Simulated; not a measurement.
# C2H7Si2 radical: a spread of methods and bases

How do the results and run time of C2H7Si2 radical respond when the settings are drawn wide?

Computed with an electronic-structure code, Gaussian basis. Level: the settings change from run to run.

## 1. The geometry

An earlier PBE0-D4 in a triple-zeta def2 set relaxation fixed the geometry.

SMILES `C=C[SiH2][SiH2]`, 11 atoms, charge 0, spin multiplicity 2.

Atoms are counted from 1 here; the program's logs count them from 0.

Bond lengths: C1–C2 1.330 Å, C1–H5 1.087 Å, C1–H6 1.086 Å, C2–Si3 1.861 Å, C2–H7 1.089 Å, Si3–Si4 2.332 Å, Si3–H8 1.493 Å, Si3–H9 1.489 Å, Si4–H10 1.490 Å, Si4–H11 1.490 Å. Angles: C2–C1–H5 122.1°, C2–C1–H6 121.8°, H5–C1–H6 116.1°, C1–C2–Si3 123.3°, C1–C2–H7 118.2°, Si3–C2–H7 118.4°, C2–Si3–Si4 109.8°, C2–Si3–H8 110.3°, C2–Si3–H9 109.2°, Si4–Si3–H8 110.2°, Si4–Si3–H9 109.0°, H8–Si3–H9 108.4°, Si3–Si4–H10 113.9°, Si3–Si4–H11 115.1°, H10–Si4–H11 109.4°.

## 2. B97M-V/def2-SVPD

Set apart from the defaults: coordinates scaled by 0.96, finite nuclei.

File in.yaml:

```yaml
crystal:
  periodic: [false, false, false]
  atoms:
    - {symbol: C, position_ang: [-0.994796, 1.830750, 0.251458]}
    - {symbol: C, position_ang: [-0.094520, 1.100415, -0.284015]}
    - {symbol: Si, position_ang: [0.623435, -0.322528, 0.522657]}
    - {symbol: Si, position_ang: [0.033556, -2.187731, -0.565556]}
    - {symbol: H, position_ang: [-1.409644, 2.650198, -0.242887]}
    - {symbol: H, position_ang: [-1.356467, 1.641886, 1.211233]}
    - {symbol: H, position_ang: [0.226865, 1.339816, -1.249704]}
    - {symbol: H, position_ang: [2.050807, -0.203186, 0.561109]}
    - {symbol: H, position_ang: [0.139591, -0.394996, 1.865274]}
    - {symbol: H, position_ang: [0.220455, -2.117001, -1.982126]}
    - {symbol: H, position_ang: [0.623598, -3.392053, -0.067667]}
basis:
  gaussian: {orbitals: def2-SVPD, nuclear_model: gaussian}
magnetization: {spin_polarized: true, initial_magnetization: 1}
hamiltonian: {xc: {name: B97M-V}}
output: {forces: true}
```

On the command line:

```sh
$ dft run in.yaml --threads 4 --pin off --events-out ev --progress --plain --max-ram 10444MiB
```

Output, cut to the lines that bear on the results:

```text
Functional definition: B97M-V
  name "B97M-V"
  cite "Mardirossian & Head-Gordon, J. Chem. Phys. 142, 074111 (2015) doi:10.1063/1.4907719"
  cite "Becke, J. Chem. Phys. 107, 8554 (1997) doi:10.1063/1.475007"
  cite "Vydrov & Van Voorhis, J. Chem. Phys. 133, 244103 (2010) doi:10.1063/1.3521275"
  # Of w^i u^j: cxij and so on, Table III.
[...]
  gx(w, u) = cx00 + cx01*u + cx02*u^2 + (cx10 + cx11*u)*w
  gss(w, u) = css00 + css02*u^2 + css10*w + (css32*w^3 + css42*w^4)*u^2
  gos(w, u) = cos00 + cos01*u + cos03*u^3 + cos10*w + cos32*w^3*u^2
[...]
      + integral(e_c_pw_mod_opposite_spin*gos(b97_w_opposite, b97_u_opposite)) + vv10(b, c)
1242 factors; their error is unknown
[...]
mean field -17930.14080612 eV, -658.9205211390 hartree, gradient 6.4e-5 eV, S^2 0.754351; 0 other end points of the search recorded, 0 dependent functions left out
[...]
reference -17930.14087644 eV, -658.9205237231 hartree; 24, 23 occupied and 120, 121 virtual orbitals, 1242 factors
Total energy: -17930.14087644 eV, -658.9205237231 hartree
Atom 0 at    -0.994796     1.830750     0.251458 Å, force    -1.734749     1.465209     0.933125 eV/Å
Atom 1 at    -0.094520     1.100415    -0.284015 Å, force     1.808883    -1.498723    -0.892202 eV/Å
Atom 2 at     0.623435    -0.322528     0.522657 Å, force     0.142434    -0.576017     0.083509 eV/Å
Atom 3 at     0.033556    -2.187731    -0.565556 Å, force    -0.842613     0.007483     0.260747 eV/Å
Atom 4 at    -1.409644     2.650198    -0.242887 Å, force    -0.809354     1.505101    -0.837170 eV/Å
Atom 5 at    -1.356467     1.641886     1.211233 Å, force    -0.709321    -0.276959     1.751343 eV/Å
Atom 6 at     0.226865     1.339816    -1.249704 Å, force     0.604335     0.428714    -1.769564 eV/Å
Atom 7 at     2.050807    -0.203186     0.561109 Å, force     1.359813     0.076013     0.061435 eV/Å
Atom 8 at     0.139591    -0.394996     1.865274 Å, force    -0.412676    -0.062369     1.263167 eV/Å
Atom 9 at     0.220455    -2.117001    -1.982126 Å, force     0.117605     0.051714    -1.294212 eV/Å
Atom 10 at     0.623598    -3.392053    -0.067667 Å, force     0.475645    -1.120166     0.439821 eV/Å
Dipole moment:    -0.100898     0.186985    -0.040732 e Å
```

It took 9 s on 4 threads of Intel Xeon Platinum 8175M at 2.50GHz, shared host.

Largest force 2.513 eV/Å, dipole 1.04 D, ⟨S²⟩ 0.754.

## 3. PBE-QIDH/cc-pVTZ-DK

Set apart from the defaults: charge -1, multiplicity 1, atoms shaken by 0.03 Å, high accuracy.

File in.yaml:

```yaml
crystal:
  periodic: [false, false, false]
  atoms:
    - {symbol: C, position_ang: [-1.073928, 1.910080, 0.307579]}
    - {symbol: C, position_ang: [-0.107584, 1.145127, -0.235141]}
    - {symbol: Si, position_ang: [0.669582, -0.301268, 0.579208]}
    - {symbol: Si, position_ang: [0.026042, -2.241987, -0.537463]}
    - {symbol: H, position_ang: [-1.490391, 2.740000, -0.240975]}
    - {symbol: H, position_ang: [-1.419946, 1.690274, 1.298610]}
    - {symbol: H, position_ang: [0.234119, 1.390276, -1.298269]}
    - {symbol: H, position_ang: [2.131746, -0.232727, 0.571994]}
    - {symbol: H, position_ang: [0.197821, -0.363371, 1.904737]}
    - {symbol: H, position_ang: [0.218145, -2.213223, -2.044219]}
    - {symbol: H, position_ang: [0.668701, -3.523674, -0.078264]}
basis:
  gaussian: {orbitals: cc-pVTZ-DK}
total_charge: -1
hamiltonian: {xc: {name: PBE-QIDH}}
accuracy: high
output: {forces: true}
```

Launched as before.

Output, cut to the lines that bear on the results:

```text
Functional definition: PBE-QIDH
  name "PBE-QIDH"
  cite "Brémond, Sancho-García, Pérez-Jiménez & Adamo, J. Chem. Phys. 141, 031101 (2014) doi:10.1063/1.4890314"
  cite "Perdew, Burke & Ernzerhof, Phys. Rev. Lett. 77, 3865 (1996) doi:10.1103/PhysRevLett.77.3865"
[...]
4028 factors; integrals over basis functions are off by at most 2.4e-8 eV
[...]
mean field -17956.32844227 eV, -659.8828990168 hartree, gradient 7.8e-8 eV, S^2 0.000000; 0 other end points of the search recorded, 0 dependent functions left out
12 core orbitals not correlated: weight in the atoms' cores, before any rotation towards them, 1.000 or more for the frozen orbitals, at most 0.000 for the correlated occupied ones
reference -17956.32844354 eV, -659.8828990637 hartree; 12, 12 occupied and 202, 202 virtual orbitals, 4028 factors
second order -18.49796849 eV of doubles, -0.00000000 eV of singles
[...]
Atom 1 at    -0.107584     1.145127    -0.235141 Å, force    -0.117692     1.554035    -1.419566 eV/Å
Atom 2 at     0.669582    -0.301268     0.579208 Å, force     0.621698    -2.036661    -2.061454 eV/Å
Atom 3 at     0.026042    -2.241987    -0.537463 Å, force    -1.901068    -0.330211    -0.101403 eV/Å
Atom 4 at    -1.490391     2.740000    -0.240975 Å, force    -0.261551     0.065949     0.097055 eV/Å
Atom 5 at    -1.419946     1.690274     1.298610 Å, force    -0.228417     0.120404     0.262683 eV/Å
Atom 6 at     0.234119     1.390276    -1.298269 Å, force    -0.572104    -0.281777     1.584081 eV/Å
Atom 7 at     2.131746    -0.232727     0.571994 Å, force     0.728327     0.899811     0.398015 eV/Å
Atom 8 at     0.197821    -0.363371     1.904737 Å, force    -0.430631     0.105301     1.736027 eV/Å
Atom 9 at     0.218145    -2.213223    -2.044219 Å, force     0.508702     0.245063     0.256326 eV/Å
Atom 10 at     0.668701    -3.523674    -0.078264 Å, force     0.571525     0.269421     0.048677 eV/Å
Dipole moment:     0.047428     1.409026     0.316740 e Å
```

Wall time 39 s (4 threads of Intel Xeon Platinum 8175M at 2.50GHz, shared host); peak memory 1.5 GiB.

Largest force 2.964 eV/Å.

## 4. B2PLYP/def2-TZVPD

This run has charge -1, multiplicity 1, finite nuclei, high accuracy.

File in.yaml:

```yaml
crystal:
  periodic: [false, false, false]
  atoms:
    - {symbol: C, position_ang: [-1.036246, 1.907031, 0.261935]}
    - {symbol: C, position_ang: [-0.098458, 1.146265, -0.295849]}
    - {symbol: Si, position_ang: [0.649411, -0.335967, 0.544434]}
    - {symbol: Si, position_ang: [0.034954, -2.278886, -0.589121]}
    - {symbol: H, position_ang: [-1.468380, 2.760623, -0.253008]}
    - {symbol: H, position_ang: [-1.412987, 1.710298, 1.261701]}
    - {symbol: H, position_ang: [0.236317, 1.395642, -1.301775]}
    - {symbol: H, position_ang: [2.136257, -0.211652, 0.584488]}
    - {symbol: H, position_ang: [0.145407, -0.411455, 1.942994]}
    - {symbol: H, position_ang: [0.229641, -2.205210, -2.064714]}
    - {symbol: H, position_ang: [0.649582, -3.533388, -0.070486]}
basis:
  gaussian: {orbitals: def2-TZVPD, nuclear_model: gaussian}
total_charge: -1
hamiltonian: {xc: {name: B2PLYP}}
accuracy: high
output: {forces: true}
```

Launched as before.

Output, cut to the lines that bear on the results:

```text
Functional definition: B2PLYP
  name "B2PLYP"
  cite "Grimme, J. Chem. Phys. 124, 034108 (2006) doi:10.1063/1.2148954"
  cite "Becke, Phys. Rev. A 38, 3098 (1988) doi:10.1103/PhysRevA.38.3098"
  cite "Lee, Yang & Parr, Phys. Rev. B 37, 785 (1988) doi:10.1103/PhysRevB.37.785"
[...]
3786 factors; integrals over basis functions are off by at most 3.9e-9 eV
[...]
mean field -17929.34660397 eV, -658.8913347482 hartree, gradient 4.2e-8 eV, S^2 0.000000; 0 other end points of the search recorded, 0 dependent functions left out
12 core orbitals not correlated: weight in the atoms' cores, before any rotation towards them, 1.000 or more for the frozen orbitals, at most 0.000 for the correlated occupied ones
reference -17929.34663507 eV, -658.8913358911 hartree; 12, 12 occupied and 199, 199 virtual orbitals, 3786 factors
second order -19.44195570 eV of doubles, -0.00000000 eV of singles
[...]
Atom 1 at    -0.098458     1.146265    -0.295849 Å, force     0.332405     0.112785     0.053219 eV/Å
Atom 2 at     0.649411    -0.335967     0.544434 Å, force     0.479132    -1.552669    -0.695733 eV/Å
Atom 3 at     0.034954    -2.278886    -0.589121 Å, force    -1.877374     0.016077     0.319766 eV/Å
Atom 4 at    -1.468380     2.760623    -0.253008 Å, force    -0.084669    -0.006989    -0.005297 eV/Å
Atom 5 at    -1.412987     1.710298     1.261701 Å, force     0.029079    -0.002094    -0.052659 eV/Å
Atom 6 at     0.236317     1.395642    -1.301775 Å, force    -0.042144    -0.002329     0.021482 eV/Å
Atom 7 at     2.136257    -0.211652     0.584488 Å, force     0.177047     0.705911     0.354143 eV/Å
Atom 8 at     0.145407    -0.411455     1.942994 Å, force     0.076921     0.207816     0.091796 eV/Å
Atom 9 at     0.229641    -2.205210    -2.064714 Å, force     0.577205     0.116161    -0.133214 eV/Å
Atom 10 at     0.649582    -3.533388    -0.070486 Å, force     0.611703     0.047964    -0.003625 eV/Å
Dipole moment:     0.093739     1.357561     0.268872 e Å
```

It took 39 s on 4 threads of Intel Xeon Platinum 8175M at 2.50GHz, shared host; peak memory 1.4 GiB.

Largest force 1.904 eV/Å.

## 5. HSE06/aug-cc-pVDZ

Set apart from the defaults: restricted open-shell orbitals, D4 dispersion, the search for lower states set to off.

Changes to in.yaml since step 4:

```diff
@@ -15,6 +15,5 @@
 basis:
-  gaussian: {orbitals: def2-TZVPD, nuclear_model: gaussian}
-total_charge: -1
-hamiltonian: {xc: {name: B2PLYP}}
-accuracy: high
-output: {forces: true}
+  gaussian: {orbitals: aug-cc-pVDZ}
+magnetization: {spin_polarized: false, initial_magnetization: 1}
+hamiltonian: {xc: {name: HSE06}, dispersion: d4}
+scf: {lower_state_search: off}
```

The command is unchanged.

Output, cut to the lines that bear on the results:

```text
Functional definition: HSE06
  name "HSE06"
  cite "Heyd, Scuseria & Ernzerhof, J. Chem. Phys. 118, 8207 (2003) doi:10.1063/1.1564060"
  cite "Krukau, Vydrov, Izmaylov & Scuseria, J. Chem. Phys. 125, 224106 (2006) doi:10.1063/1.2404663"
  cite "Heyd & Scuseria, J. Chem. Phys. 120, 7274 (2004) doi:10.1063/1.1668634"
  cite "Ernzerhof & Perdew, J. Chem. Phys. 109, 3313 (1998) doi:10.1063/1.476928"
  cite "Perdew, Burke & Ernzerhof, Phys. Rev. Lett. 77, 3865 (1996) doi:10.1103/PhysRevLett.77.3865"
  parent pbe
[...]
  # The whole range is PBE's own exchange, as in plane waves. The composition of these papers is wPBEh.
[...]
1602 factors; their error is unknown
251 factors; integrals over basis functions are off by at most 8.8e-7 eV
[...]
mean field -17931.48862200 eV, -658.9700524589 hartree, gradient 4.5e-6 eV, S^2 0.750000; 0 other end points of the search recorded, 0 dependent functions left out
reference -17931.48873385 eV, -658.9700565694 hartree; 24, 23 occupied and 139, 140 virtual orbitals, 1602 factors
Total energy: -17931.68796335 eV, -658.9773781185 hartree
Checks for a lower state left out: stability, starts, cluster_reference, orbital_swaps, neighbouring_geometries, increment
```

Wall time 2.7 s (4 threads of Intel Xeon Platinum 8175M at 2.50GHz, shared host).

[end of part 1 of 2]
